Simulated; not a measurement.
# WSe₂ with one F guest: a guest moving over a lattice plane, part 3 of 3

How does the energy of WSe₂ with one F guest (13 atoms in the cell, cell charge −1) change over two coordinates at once? A grid of runs gives the map.

DFT PBE+D3(BJ), scalar-relativistic, plane waves, PAW.

## 15. The run at (3/6, 1/6) of the map's two axes

Input file input.yaml:

```yaml
crystal:
  lattice:
    - [3.2789855179, -5.6793695143, 0.0]
    - [-6.5579710358, 0.0, 0.0]
    - [0.0, 0.0, -7.0056196758]
  atoms:
    - { symbol: W, position: [0.0, 0.5, 1.0] }
    - { symbol: W, position: [0.5, 0.5, 1.0] }
    - { symbol: W, position: [0.0, 1.0, 1.0] }
    - { symbol: W, position: [0.5, 1.0, 1.0] }
    - { symbol: Se, position: [0.1666666667, 0.3333333333, 0.7594471778] }
    - { symbol: Se, position: [0.6666666667, 0.3333333333, 0.7594471778] }
    - { symbol: Se, position: [0.1666666667, 0.8333333333, 0.7594471778] }
    - { symbol: Se, position: [0.6666666667, 0.8333333333, 0.7594471778] }
    - { symbol: Se, position: [0.1666666667, 0.3333333333, 0.2405528222] }
    - { symbol: Se, position: [0.6666666667, 0.3333333333, 0.2405528222] }
    - { symbol: Se, position: [0.1666666667, 0.8333333333, 0.2405528222] }
    - { symbol: Se, position: [0.6666666667, 0.8333333333, 0.2405528222] }
    - { symbol: F, position: [0.4483535514, 0.4800404361, -0.2933899729] }
total_charge: -1
basis:
  ecutwfc: 420
kpoints:
  mp_grid: { grid: [6, 6, 4] }
hamiltonian:
  xc: pbe
  pseudopotentials: { kind: paw, paw: { folder: soft_1 } }
  dispersion: d3bj
scf:
  occupations: { method: gaussian, width: 0.05 }
output:
  forces: true
  stress: true
  eigenvalues: true
  write_density: true
  write_potential: true
  elf: true
  volumetric_format: npy
```

Started as:

```bash
$ dft run input.yaml --threads 4 --pin off --max-ram 8192MiB --backend cpu --events-out ev --progress --plain --runs-dir out
```

The log of the run, cut to the lines that bear on the results:

```text
[...]
SCF converged after 13 iterations
Free energy (F): -86096.067297 eV
[...]
E sigma→0 (E₀):  -86096.067297 eV
Fermi energy:    12.738296 eV
[...]
--- Forces (eV/Å), atoms counted from 1 ---
  atom   1  W      0.76466545     0.14236573    -0.19117934
  atom   2  W      0.10455066    -0.87233395    -4.55217364
  atom   3  W     -0.76148763     0.22353825    -0.28287632
[...]
  atom   5  Se     0.31741765    12.17368584    -1.70672826
  atom   6  Se     3.75469215    -3.10880131    -0.66083860
  atom   7  Se    -0.01084964     0.12438690    -0.04473764
  atom   8  Se    -4.24393869    -3.69783078    -0.78919974
[...]
--- Stress (GPa, compression-positive) ---
        7.293579       0.791139      -0.149470
        0.791139      17.614459       0.359559
       -0.149470       0.359558       6.402058
  P = ⅓ Tr σ = 10.4367 GPa (104.367 kbar)
--- Band table (eV; the first three rows and the last of 76) ---
[...]
```

Run time: 69 s. Hardware: 4 threads of Intel Xeon Platinum 8488C (Sapphire Rapids), shared host; peak memory 2 GiB.

## 16. Energy over the grid

13 points were computed, 10 more follow by symmetry, and 13 have no value (skipped by design, atoms too close, or no result). Energies in eV, from the lowest computed point:

| place of F13 along a2 ↓, place of F13 along a1 → | 0/6 | 1/6 | 2/6 | 3/6 | 4/6 | 5/6 |
| --- | --- | --- | --- | --- | --- | --- |
| 5/6 | – | 18.3 | – | – | 0.0 | 2.8 |
| 4/6 | 16.9 | 22.5 | – | – | 0.1 | 1.3 |
| 3/6 | 7.8 | – | – | 17.4 | 0.0 | 1.3 |
| 2/6 | 16.9 | – | – | 6.7 | 0.0 | 2.8 |
| 1/6 | – | 22.5 | – | 6.7 | 0.0 | 5.6 |
| 0/6 | – | 18.3 | – | 17.4 | 0.0 | 5.6 |

The band gap on the k-mesh (eV) at each point:

```tsv
place of F13 along a2 ↓, place of F13 along a1 →	0/6	1/6	2/6	3/6	4/6	5/6
5/6	–	0.00	–	–	0.87	0.44
4/6	0.10	0.00	–	–	0.78	1.02
3/6	0.58	–	–	0.22	0.87	1.02
2/6	0.10	–	–	0.47	1.00	0.44
1/6	–	0.00	–	0.47	1.00	0.16
0/6	–	0.00	–	0.22	1.00	0.16
```

## 17. Relaxing from the lowest point

Changes to input.yaml since step 15:

```diff
@@ -18,3 +18,3 @@
     - { symbol: Se, position: [0.6666666667, 0.8333333333, 0.2405528222] }
-    - { symbol: F, position: [0.4483535514, 0.4800404361, -0.2933899729] }
+    - { symbol: F, position: [0.4483535514, 0.5633737694, -0.4600566395] }
 total_charge: -1
@@ -38 +38,5 @@
   volumetric_format: npy
+relax:
+  adjacent_minimum: "off"
+  f_tol: 0.03
+  max_steps: 40
```

Started as:

```bash
$ dft run input.yaml --threads 4 --pin off --max-ram 8192MiB --backend cpu --events-out ev --progress --plain --runs-dir out
```

The log of the run:

```text
Warning: output.stress: scf.convergence.dr2_threshold = 1e-7 eV (the SCF's general default) is looser than the 1.3e-9 eV advised for a printed stress (1e-10 eV for each atom of the cell: 13). What an SCF threshold leaves in a stress goes as its square root, and in the free energy as the threshold itself, and one threshold admits the most on a small cell: of the crystals measured, under no hybrid functional and no lock of the moments, on runs that ended without the residual-converged pass, on stresses that held no estimate of that error, the worst erred by over 100 MPa in a component at 1e-7 eV an atom and by under 5 at 1e-10. Every solve of this run answers to scf.convergence.dr2_threshold, and the tensor of one is reported: a single SCF on the reported geometry and on this run's grids (its basis.xc_grid and basis.ecutrho_ratio typed), with scf.convergence.dr2_threshold at 1.3e-9 eV or tighter, prints it and tightens no other solve. Else set scf.convergence.dr2_threshold to 1.3e-9 eV or tighter. The threshold is an SCF's pass mark: one that does not reach it within its budget of iterations ends unconverged, or closes short of it on a stop that the run arms, and scf.convergence.dr2_threshold's page says what that costs each kind of run
Warning: RAYON_NUM_THREADS=4 ignored (pool sized by the plan → 4); use --threads N
Engine: dft, x86_64-unknown-linux-gnu
[... 5 set-up lines as earlier in the session ...]
  parameter kappa = 0.804
  parameter beta = 0.06672455060314922
  exchange = pbe_x(kappa = kappa, mu = beta*pi^2/3)
  correlation = pbe_c(beta = beta)
Crystal: 13 atoms, lattice volume = 260.925 Å³
Basis set: ecut = 420 eV, 5051 PW (Γ), exchange–correlation on 90×90×96 points (8 copies of the dense FFT grid, shifted against one another)
Bands: 116, of which v1, the nominal top of the filled ones, is band 96 counted from 1 (95 counted from 0)
[... 1 set-up line as earlier in the session ...]
Space group: P1 (ITA 1), of the structure as read, at distance tolerance 6.4e-5 Å
k-points: 76 of 144 (time reversal used)
Non-local potential: W, projectors of the file, l = 0: 3, l = 1: 2, l = 2: 2, l = 3: 1
Non-local potential: Se, projectors of the file, l = 0: 2, l = 1: 2, l = 2: 3, l = 3: 1
Non-local potential: F, projectors of the file, l = 0: 2, l = 1: 2, l = 2: 1
PAW form: soft (Blöchl's): semilocal exchange-correlation on the pseudo side does not see the compensation charge
PAW one-centre angular grid: W, 590 points (default); XC on 64 Gauss nodes
PAW one-centre angular grid: Se, 590 points (default); XC on 64 Gauss nodes
PAW one-centre angular grid: F, 110 points (default); XC on 64 Gauss nodes
Initial density: superposition of atomic densities (chi_scale 0.1, normalization cell, long waves kept (reshape's long-wave potential 0.58 eV rms))
Initial wavefunctions: pseudopotential atomic-orbital guess
Functional: x = pbe(κ = 0.804, μ = 0.2195149727645171), c = pbe(β = 0.06672455060314922)
SCF iter   1: F=—  HF=-86130.644744 eV  |F-HF|=—  |Δ(HF+E_count)|=         —  Δρ=2.78e-1  dr2=4.16e2  ethr=3.10e-3  ⟨swp⟩=6.0  Hψ=31829  notcnv=0  defer=21
preconditioner: auto → LDOS  [metal: Δε(μ)=0.001 eV  Ē_g=9.157 eV  σ=0.050 eV  W_gap=0.01  n_scr=70 (ndim 8)  ℏωp=20.6 eV  f_vac=0.088  D(μ)=11.07/eV (n_scr^D=84)  β→1.0]
SCF iter   2: F=—  HF=-86150.850522 eV  |F-HF|=—  |Δ(HF+E_count)|=    2.02e1  Δρ=2.54e-1  dr2=1.28e2  ethr=3.10e-3  ⟨swp⟩=5.1  Hψ=36772  notcnv=0  defer=847
preconditioner: auto → Resta (q_TF=auto, 2.592 Å⁻¹)  ε∞=5.6  [insulator: Δε(μ)=0.747 eV  Ē_g=9.047 eV  σ=0.050 eV  W_gap=1.00  n_scr=70 (ndim 8)  ℏωp=19.5 eV  f_vac=0.070  D(μ)=0.00/eV (n_scr^D=0)  ε∞_Penn≈5.6  β→0.5]
SCF iter   3: F=—  HF=-86113.990747 eV  |F-HF|=—  |Δ(HF+E_count)|=    3.69e1  Δρ=1.10e-1  dr2=3.55e1  ethr=3.10e-3  ⟨swp⟩=4.1  Hψ=18108  notcnv=0  defer=981
SCF iter   4: F=—  HF=-86104.472758 eV  |F-HF|=—  |Δ(HF+E_count)|=    9.52e0  Δρ=3.46e-2  dr2=5.67e0  ethr=3.10e-3  ⟨swp⟩=4.1  Hψ=17220  notcnv=0  defer=1022
SCF iter   5: F=—  HF=-86103.195964 eV  |F-HF|=—  |Δ(HF+E_count)|=    1.28e0  Δρ=1.78e-2  dr2=2.23e0  ethr=2.95e-3  ⟨swp⟩=2.7  Hψ=13188  notcnv=0  defer=1006
SCF iter   6: F=—  HF=-86102.905611 eV  |F-HF|=—  |Δ(HF+E_count)|=   2.90e-1  Δρ=1.31e-2  dr2=9.08e-1  ethr=1.16e-3  ⟨swp⟩=2.9  Hψ=11156  notcnv=0  defer=1031
SCF iter   7: F=—  HF=-86102.768687 eV  |F-HF|=—  |Δ(HF+E_count)|=   1.37e-1  Δρ=6.37e-3  dr2=1.70e-1  ethr=4.73e-4  ⟨swp⟩=3.4  Hψ=10155  notcnv=0  defer=1032
SCF iter   8: F=—  HF=-86102.739506 eV  |F-HF|=—  |Δ(HF+E_count)|=   2.92e-2  Δρ=3.96e-3  dr2=4.14e-2  ethr=8.86e-5  ⟨swp⟩=2.9  Hψ=13240  notcnv=0  defer=1029
SCF iter   9: F=—  HF=-86102.733663 eV  |F-HF|=—  |Δ(HF+E_count)|=   5.84e-3  Δρ=1.03e-3  dr2=2.37e-3  ethr=2.16e-5  ⟨swp⟩=2.2  Hψ=12218  notcnv=0  defer=1028
SCF iter  10: F=—  HF=-86102.733535 eV  |F-HF|=—  |Δ(HF+E_count)|=   1.28e-4  Δρ=4.64e-4  dr2=5.57e-4  ethr=1.23e-6  ⟨swp⟩=2.0  Hψ=11086  notcnv=0  defer=1028
SCF iter  11: F=—  HF=-86102.733592 eV  |F-HF|=—  |Δ(HF+E_count)|=   5.71e-5  Δρ=1.64e-4  dr2=1.44e-4  ethr=2.90e-7  ⟨swp⟩=2.4  Hψ=11095  notcnv=0  defer=1028
SCF iter  12: F=—  HF=-86102.733610 eV  |F-HF|=—  |Δ(HF+E_count)|=   1.79e-5  Δρ=7.45e-5  dr2=3.51e-5  ethr=7.52e-8  ⟨swp⟩=2.0  Hψ=10524  notcnv=0  defer=1028
SCF iter  13: F=-86102.733618 eV  HF=-86102.733615 eV  |F-HF|=2.64e-6  |Δ(HF+E_count)|=   5.54e-6  Δρ=2.36e-5  dr2=2.08e-6  ethr=1.17e-8  ⟨swp⟩=18.2  Hψ=89241  notcnv=0
SCF 1 converged in 13 iterations: F = -86102.733618 eV  dr2 = 2.08e-6
relax step   1: F+E_penalty+E_count = -86102.73361781 eV  Δ(F+E_penalty+E_count) = +0.000e0 eV  max|allowed force component| = 1.682e0 eV/Å  Δτ_max = 0.0000 Å  (13 SCF iters, dr2 threshold 2.25e-5 eV, accepted)
[... from here on, the SCF cycles and remarks between the steps are left out ...]
relax step   2: F+E_penalty+E_count = -86102.93014848 eV  Δ(F+E_penalty+E_count) = -1.965e-1 eV  max|allowed force component| = 5.981e-1 eV/Å  Δτ_max = 0.1954 Å  (7 SCF iters, dr2 threshold 1.00e-4 eV, accepted)
relax step   3: F+E_penalty+E_count = -86103.00041936 eV  Δ(F+E_penalty+E_count) = -7.027e-2 eV  max|allowed force component| = 3.541e-1 eV/Å  Δτ_max = 0.0808 Å  (6 SCF iters, dr2 threshold 2.24e-5 eV, accepted)
relax step   4: F+E_penalty+E_count = -86103.05047258 eV  Δ(F+E_penalty+E_count) = -5.005e-2 eV  max|allowed force component| = 2.496e-1 eV/Å  Δτ_max = 0.2000 Å  (8 SCF iters, dr2 threshold 1.59e-5 eV, accepted)
relax step   5: F+E_penalty+E_count = -86103.13227454 eV  Δ(F+E_penalty+E_count) = -8.180e-2 eV  max|allowed force component| = 3.747e-1 eV/Å  Δτ_max = 0.2000 Å  (8 SCF iters, dr2 threshold 2.18e-5 eV, accepted)
relax step   6: F+E_penalty+E_count = -86103.23323704 eV  Δ(F+E_penalty+E_count) = -1.010e-1 eV  max|allowed force component| = 4.087e-1 eV/Å  Δτ_max = 0.1931 Å  (7 SCF iters, dr2 threshold 6.97e-5 eV, accepted)
relax step   7: F+E_penalty+E_count = -86103.32327888 eV  Δ(F+E_penalty+E_count) = -9.004e-2 eV  max|allowed force component| = 3.136e-1 eV/Å  Δτ_max = 0.1932 Å  (7 SCF iters, dr2 threshold 1.00e-4 eV, accepted)
relax step   8: F+E_penalty+E_count = -86103.37821395 eV  Δ(F+E_penalty+E_count) = -5.494e-2 eV  max|allowed force component| = 8.024e-2 eV/Å  Δτ_max = 0.2000 Å  (7 SCF iters, dr2 threshold 5.79e-5 eV, accepted)
relax step   9: F+E_penalty+E_count = -86103.38058599 eV  Δ(F+E_penalty+E_count) = -2.372e-3 eV  max|allowed force component| = 4.275e-2 eV/Å  Δτ_max = 0.0578 Å  (9 SCF iters, accepted)
relax step  10: F+E_penalty+E_count = -86103.38088506 eV  Δ(F+E_penalty+E_count) = -2.991e-4 eV  max|allowed force component| = 9.875e-4 eV/Å  Δτ_max = 0.0083 Å  (6 SCF iters, accepted)
SCF converged after 6 iterations
Free energy (F): -86103.380885 eV
Harris-Foulkes:  -86103.380885 eV  (|F-HF|=1.89e-9)
Internal energy: -86103.380885 eV  (E = F + TS)
E sigma→0 (E₀):  -86103.380885 eV
Fermi energy:    12.083493 eV
--- Per-component energies (eV) ---
  E_band       = -3571.440471
  E_kinetic    = 2795.561856
  E_local      = -26719.810399  (includes V_loc(G=0)·N_el)
  E_nonlocal   = -2847.360235
  E_hartree    = 13595.315556
  E_xc         = -1843.929949
  E_vxc        = -1767.599759  (∫ρ·V_xc dr)
  E_paw        = -51554.899025  (= ΣΔE_a)
  E_vpaw       = -2222.861899  (= ΣTr[D̂ρ^β])
  E_aug_tail   = -0.001805  (compensation charges beyond the density's cutoff)
  E_ewald      = -19522.885985
  E_disp       = -5.370899  (pairwise vdW)
  E_smearing   = -0.000000  (= −TS)
  E_closure    = 0.000000  (closes the sum)
  E_deformation_potential = -17.611418  (in the stress; not in F)
  Σ components = -86103.380885   (vs F -86103.380885, Δ=0.00e0)
--- Forces (eV/Å), atoms counted from 1 ---
  atom   1  W     -0.00051038     0.00024158    -0.00003275
  atom   2  W     -0.00022943    -0.00015450     0.00036726
  atom   3  W      0.00046070    -0.00031414    -0.00048133
  atom   4  W     -0.00027941     0.00017961    -0.00004253
  atom   5  Se     0.00014937     0.00007666    -0.00084953
  atom   6  Se    -0.00036746     0.00033101    -0.00042637
  atom   7  Se     0.00008350    -0.00003393    -0.00019454
  atom   8  Se     0.00003402    -0.00023764    -0.00079491
  atom   9  Se     0.00024037    -0.00041681     0.00056016
  atom  10  Se    -0.00080613     0.00048796     0.00068184
  atom  11  Se    -0.00013411     0.00010939     0.00033923
  atom  12  Se     0.00050375    -0.00012924     0.00050988
  atom  13  F      0.00099854    -0.00021562     0.00044407
  max |Σ_I F_I| component: 1.43e-4 eV/Å
--- Stress (GPa, compression-positive) ---
       -0.490272      -0.000737       0.000102
       -0.000737      -0.490351       0.000088
        0.000102       0.000088       1.421970
  P = ⅓ Tr σ = 0.1471 GPa (1.471 kbar)
--- Band table (eV; the first three rows and the last of 76) ---
  k-point 0: bands = ["-62.6605", "-62.6524", "-62.6523", "-62.2555", "-36.3092", "-36.3092", "-36.3091", "-36.3091", "-36.2850", "-36.2850", "-36.2843", "-36.2843", "-36.2724", "-36.2697", "-36.2030", "-36.2017", "-36.2012", "-36.2012", "-36.2010", "-36.2010", "-36.1989", "-36.1989", "-36.1989", "-36.1988", "-36.1961", "-36.1959", "-36.1750", "-36.1746", "-36.1741", "-36.1740", "-36.1730", "-36.1728", "-36.1715", "-36.1710", "-36.1709", "-36.1708", "-36.1707", "-36.1697", "-36.1601", "-36.1588", "-36.1587", "-36.1576", "-36.1561", "-36.1560", "-27.0375", "-26.9716", "-26.9715", "-26.9232", "-26.8845", "-26.8845", "-26.8364", "-26.8178", "-26.8177", "-26.5116", "-26.5104", "-26.5104", "-9.3717", "-3.5560", "-2.2373", "-1.6072", "-1.5393", "-1.5393", "-1.2864", "-1.2241", "-1.2241", "4.6903", "4.7801", "4.7801", "5.1573", "5.9378", "6.1877", "6.1877", "6.5642", "6.5645", "6.7471", "8.3327", "8.3586", "8.3688", "8.3688", "8.9384", "8.9386", "9.1991", "9.1994", "9.5414", "9.5416", "9.6775", "10.0820", "10.1611", "10.1612", "10.1784", "10.1785", "10.4110", "10.6399", "10.8326", "10.8331", "11.2194", "13.7572", "13.8979", "13.8979", "13.9495", "13.9497", "14.3160", "14.3610", "14.3610", "14.4399", "14.4400", "15.2977", "15.4398", "15.4399", "15.5968", "15.5969", "15.6529", "15.8524", "15.9374", "15.9376", "16.3432"]
[... 3 lines left out ...]
--- Relaxed structure (10 steps of the walk, 10 accepted, 0 SCFs on fresh bases) ---
  F+E_penalty+E_count = -86103.38088506 eV   max|allowed force component| = 9.875e-4 eV/Å
  atoms:
    - { symbol: W, position: [0.011571245153841317, 0.4934076590206237, 1.003070179492428] }
    - { symbol: W, position: [0.507496522084299, 0.4933972062244858, 1.0030776431666468] }
    - { symbol: W, position: [0.008839558978052097, 0.9920589950691896, 1.0030683336769308] }
    - { symbol: W, position: [0.5074903606433051, 0.9893303206159902, 1.0030696096546912] }
    - { symbol: Se, position: [0.174326791553277, 0.32299313993125833, 0.7626221528342407] }
    - { symbol: Se, position: [0.6755266312693002, 0.3253768505696178, 0.7635241190908125] }
    - { symbol: Se, position: [0.1743073837455065, 0.8265915488022605, 0.762633092994913] }
    - { symbol: Se, position: [0.6779045106840825, 0.8265714239576317, 0.7626247489610447] }
    - { symbol: Se, position: [0.1743153523482215, 0.32298848086292076, 0.24351951203202984] }
    - { symbol: Se, position: [0.6755306103799096, 0.32536988870207634, 0.2426241717232522] }
    - { symbol: Se, position: [0.17430941714923479, 0.8265900152102834, 0.24350773334892453] }
    - { symbol: Se, position: [0.6779079339211289, 0.826582234015969, 0.2435165219272639] }
    - { symbol: F, position: [0.34216056708984144, 0.6587826728176925, -0.49691445840317855] }
```

It took 9.4 min on 4 threads of Intel Xeon Platinum 8488C (Sapphire Rapids), shared host; peak memory 2.1 GiB.

Step by step:

```csv
step,energy from step 1 (eV/cell),largest force component (eV/Å)
1,0.0000,1.6816
2,-0.1965,0.5981
3,-0.2668,0.3541
4,-0.3169,0.2496
5,-0.3987,0.3747
6,-0.4996,0.4087
7,-0.5897,0.3136
8,-0.6446,0.0802
9,-0.6470,0.0428
10,-0.6473,0.0010
```

Step 1 is the start.

Density in a lattice plane of the grid's cell (edges 6.56 and 7.01 Å, at 0.323 of the third edge), which holds Se.

Values in e/Å³, 12 rows by 12 columns:
```
 0.36  0.42  0.44  0.44  0.36  0.36  0.36  0.42  0.44  0.43  0.36  0.36
 0.37  1.06  4.31  1.38  0.45  0.21  0.38  1.09  4.86  1.44  0.46  0.21
 0.34  2.71 46.85  5.87  0.45  0.17  0.36  2.94 51.04  6.30  0.48  0.15
 0.18  0.70  1.43  0.85  0.23  0.08  0.18  0.69  1.43  0.83  0.24  0.07
 0.05  0.14  0.25  0.16  0.06  0.03  0.05  0.14  0.26  0.17  0.06  0.03
 0.02  0.04  0.04  0.05  0.02  0.01  0.02  0.04  0.04  0.05  0.02  0.01
 0.05  0.16  0.27  0.19  0.07  0.03  0.06  0.16  0.29  0.19  0.07  0.03
 0.19  0.77  1.80  0.94  0.25  0.08  0.19  0.76  1.80  0.93  0.26  0.08
 0.35  2.82 50.06  6.17  0.45  0.17  0.37  3.08 54.87  6.68  0.49  0.15
 0.36  0.97  3.11  1.20  0.44  0.22  0.37  1.00  3.47  1.25  0.45  0.21
 0.37  0.40  0.40  0.41  0.36  0.39  0.36  0.39  0.39  0.40  0.35  0.39
 0.51  0.26  0.26  0.25  0.41  0.77  0.49  0.25  0.25  0.24  0.40  0.76
```
Columns run along the first of these edges and rows up along the second, over one cell in 12 and 12 even steps from the bottom left corner. Atoms in the plane (fractional): Se at (0.17, 0.76), Se at (0.68, 0.76), Se at (0.17, 0.24), Se at (0.68, 0.24).

ELF in the same plane.

Ten even steps from ' ' (0.01) to '@' (0.87):
```
::----======--::::::::::----======--::::::::
--++##********++::....--**####**####++::....
++%%%%**++##%%##==::::++%%%%****##%%##==::::
##%%##--..==%%%%**::--**%%##::..==##%%++::--
##%%##::..--%%%%**::::**%%**::..--##%%++::--
##@@@@##**%%@@%%++..::**@@%%##**%%@@%%++..::
++%%@@@@@@@@@@%%==  ..++@@@@@@@@@@@@%%==  ..
--**%%@@@@@@%%++..    --##@@@@@@@@%%**::    
  ..::------::..        ::--======--..      
                                            
  ::--======--..      ..::==++++++==::      
--##@@@@@@@@%%**::    --##@@@@@@@@%%**::    
**@@@@@@@@@@@@%%==....++@@@@@@@@@@@@%%==  ..
##@@%%##++##@@%%++..::**@@%%****##@@%%++..::
##%%**::..--%%%%**::--##%%**::..--##%%++::--
##%%##--::==%%%%++::--**%%##--::==##%%++::--
++##%%****##%%##==::::++%%%%##**##%%##==::::
--++**********==::....--++**********==::....
::::----------::::::::::::----------::::::::
::::::::::::::::::----::::::....::::::::==--
```
Columns run along the first of these edges and rows up along the second, over one cell in 22 and 20 even steps from the bottom left corner. Atoms in the plane (fractional): Se at (0.17, 0.76), Se at (0.68, 0.76), Se at (0.17, 0.24), Se at (0.68, 0.24).

Both are smooth fields of the valence electrons: close to the nuclei they are not physical.

Maxima of ELF outside the ion cores: 0.89 beside Se, off the lines to its neighbours, 0.9 Å from Se; 0.81 in the shell around F, 0.6 Å from F; 0.80 on the Se–W line, 0.9 Å from Se.

## 18. Results

This closing draws on all 3 parts.

| quantity | value |
| --- | --- |
| lowest point | (4/6, 0/6) of the map's two axes [nearest 2 Se at 2.27 Å] |
| highest computed point (blank points may lie higher) | (1/6, 1/6) of the map's two axes, 22.5 eV above the lowest |
| band gap on the k-mesh (eV) | 0.00 at (1/6, 0/6) of the map's two axes to 1.02 at (5/6, 3/6) of the map's two axes; 1.00 at the lowest point |
| time for all points | 15 min on 4 threads, shared host |
| step 6, run with starting moments, symmetry.detect false, scf.algorithm density_mixing, spin_polarized true (against step 5) | 0.0 meV/atom |
| step 8, run with occupations.method fixed, width left out (against step 7) | converged, 15 SCF cycles |
| step 11, run with xc rpbe, hubbard.sites [{species: W, l: d, u_eff: 6.0}], hubbard.double_counting fll, scf.algorithm density_mixing, ecutwfc left out (against step 10) | converged; the pressure goes from 24.8 to 12.3 GPa; the gap on the mesh goes from 0.22 to 0.54 eV |

The lowest computed point is at (4/6, 0/6) of the map's two axes [nearest 2 Se at 2.27 Å]. Relaxing all atoms from the lowest point lowers the energy by a further 0.6 eV. The highest computed point, (1/6, 1/6) of the map's two axes [nearest 1 W at 1.37 Å], lies 22.5 eV above the lowest. The gap closes in part of the range. The host is rigid and the atom is kept to this plane, so wells and barriers of the map are not those of diffusion. The cell is charged and small, and no correction for images or background is made. These runs have no spin-orbit coupling; with W it would split and shift bands. Where forces pass 15 eV/Å atoms stand far too close, the PAW spheres overlap strongly and those numbers are rough.
